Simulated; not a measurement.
# PbSe (Pm-3m): convergence test of the plane-wave cutoff

How high a cutoff does PbSe (Pm-3m) need? A script is to give a convergence test of the plane-wave cutoff; the system is PbSe (Pm-3m).

All numbers are computed with an electronic-structure code through its Python package. Level of theory: DFT r2SCAN+D3(BJ) with three-body term, plane waves, PAW.

## (1) Starting point

Symmetry: Pm-3m, No. 221, cubic system. The conventional cell has a = 3.784 Å, b = 3.784 Å, c = 3.784 Å, α = 90.00°, β = 90.00°, γ = 90.00°. Around Pb (site symmetry m-3m) lie 8 Se at 3.28 Å. Around Se (site symmetry m-3m) lie 8 Pb at 3.28 Å.

No structure file is read: the coordinates are typed or built in the script.

## (2) The script

The input, pbse_ecut.py:

```python
"""Convergence of PbSe with the plane-wave cutoff."""

import csv

import dft as az
from pymatgen.core import Lattice, Structure
from pymatgen.io.ase import AseAtomsAdaptor

SETTINGS = {
    "kmesh": (3, 3, 3),
    "xc": "r2SCAN",
    "dispersion": "d3bjatm",
    "tolerance": 1e-07,
    "extra_bands": 2,
}

pmg_structure = Structure(
    Lattice([(3.784322, 0.0, 0.0), (0.0, 3.784322, 0.0), (0.0, 0.0, 3.784322)]),
    ["Pb", "Se"],
    [
        (0.0, 0.0, 0.0),
        (0.5, 0.5, 0.5),
    ],
)
system = az.Crystal.from_ase(AseAtomsAdaptor.get_atoms(pmg_structure))

job = (
    system.calculation()
    .occupations(az.OccupationsMethod.FIXED)
    .kpoints(mesh=SETTINGS["kmesh"], center="monkhorst-pack")
    .functional(SETTINGS["xc"], dispersion=SETTINGS["dispersion"])
    .scf(tolerance=SETTINGS["tolerance"], extra_bands=SETTINGS["extra_bands"], lower_state_search="standard")
)

rows = []
for value in [300, 400, 500, 600]:
    data = job.basis(value).run(threads=1, pin="off").report
    rows.append((value, data["free_energy_ev"] / len(data["lattice"]["sites"]), data["n_iterations"], data["n_pw"]))

with open("ecut.csv", "w", newline="") as handle:
    writer = csv.writer(handle)
    writer.writerow(["cutoff (eV)", "F/atom (eV)", "iterations", "plane waves"])
    writer.writerows([round(v, 5) if isinstance(v, float) else v for v in row] for row in rows)

# the last row is the reference
for row in rows[:-1]:
    shift = 1000 * (row[1] - rows[-1][1])
    print(f"{row[0]}: {shift:+.2f} meV/atom" + ("  (within 1 meV)" if abs(shift) < 1 else ""))
```

## (3) The calls as engine input

The package turns the script's settings into the engine's input (first run):

```yaml
crystal:
  lattice:
    - [3.784322, 0.0, 0.0]
    - [0.0, 3.784322, 0.0]
    - [0.0, 0.0, 3.784322]
  atoms:
    - { symbol: Pb, position: [0.0, 0.0, 0.0] }
    - { symbol: Se, position: [0.5, 0.5, 0.5] }
basis:
  ecutwfc: 300.0
kpoints:
  mp_grid:
    grid: [3, 3, 3]
    shift: [0.0, 0.0, 0.0]
hamiltonian:
  xc: r2scan
  dispersion: d3bjatm
scf:
  n_extra_bands: 2
  convergence:
    dr2_threshold: 1.0e-07
  lower_state_search: standard
  occupations:
    method: fixed
```

## (4) The run

Run with:

```sh
python pbse_ecut.py
```

The program printed:

```text
DeckWarning: basis.ecutwfc = 300 eV is below the records' recommended 500 eV, and the density's cutoff is lower with it unless basis.ecutrho_ratio is high enough to keep the records' density cutoff: compare with a run at a higher cutoff
DeckWarning: basis.ecutwfc = 400 eV is below the records' recommended 500 eV, and the density's cutoff is lower with it unless basis.ecutrho_ratio is high enough to keep the records' density cutoff: compare with a run at a higher cutoff
300: +40.77 meV/atom
400: +1.07 meV/atom
500: +0.13 meV/atom  (within 1 meV)
```

(Warnings from the package without file and line.)

Wall time 6.3 s (1 thread of Arm Neoverse V2, shared host); peak memory 0.51 GiB.

File ecut.csv afterwards:

```csv
cutoff (eV),F/atom (eV),iterations,plane waves
300,-8700.0264,6,619
400,-8700.0661,6,1021
500,-8700.06704,7,1357
600,-8700.06717,7,1839
```

## (5) What changed from run to run

The engine's inputs for the other runs:

Run 2, against run 1:

```diff
@@ -10 +10 @@
-  ecutwfc: 300.0
+  ecutwfc: 400.0
```

Run 3, against run 1:

```diff
@@ -10 +10 @@
-  ecutwfc: 300.0
+  ecutwfc: 500.0
```

Run 4, against run 1:

```diff
@@ -10 +10 @@
-  ecutwfc: 300.0
+  ecutwfc: 600.0
```

## (6) Run by run

The 4 runs, in the order started:

```csv
run,cutoff (eV),energy from run 4 (meV/atom),gap on the mesh (eV),SCF cycles,CPU time (s)
1,300,40.77,1.76,6,0.87
2,400,1.07,1.76,6,0.9
3,500,0.13,1.76,7,1.3
4,600,0.00,1.76,7,1.5
```

## (7) Summary of results

| quantity | value |
| --- | --- |
| runs compared | 4 |
| last run but one, from the last | +0.13 meV/atom |
| within 5 meV/atom of the last run from | 400 |

What this shows: Runs 1, 2: each has a cutoff under the recommended one, so what rests on them isn't a property of the system. From 500 eV on it stays within 1 meV an atom of the value at 600 eV; the first row (300 eV) is off by 40.8 meV and the last but one by 0.13 meV. The energy falls steadily, as expected when plane waves are added. Energy and stress may still move on a finer k-point mesh. Spin-orbit coupling, which matters for elements this heavy, is left out. The structure comes from a database of computed cells and needn't be a stable or known phase. Shifts are counted from the last row, which is itself no proven limit.
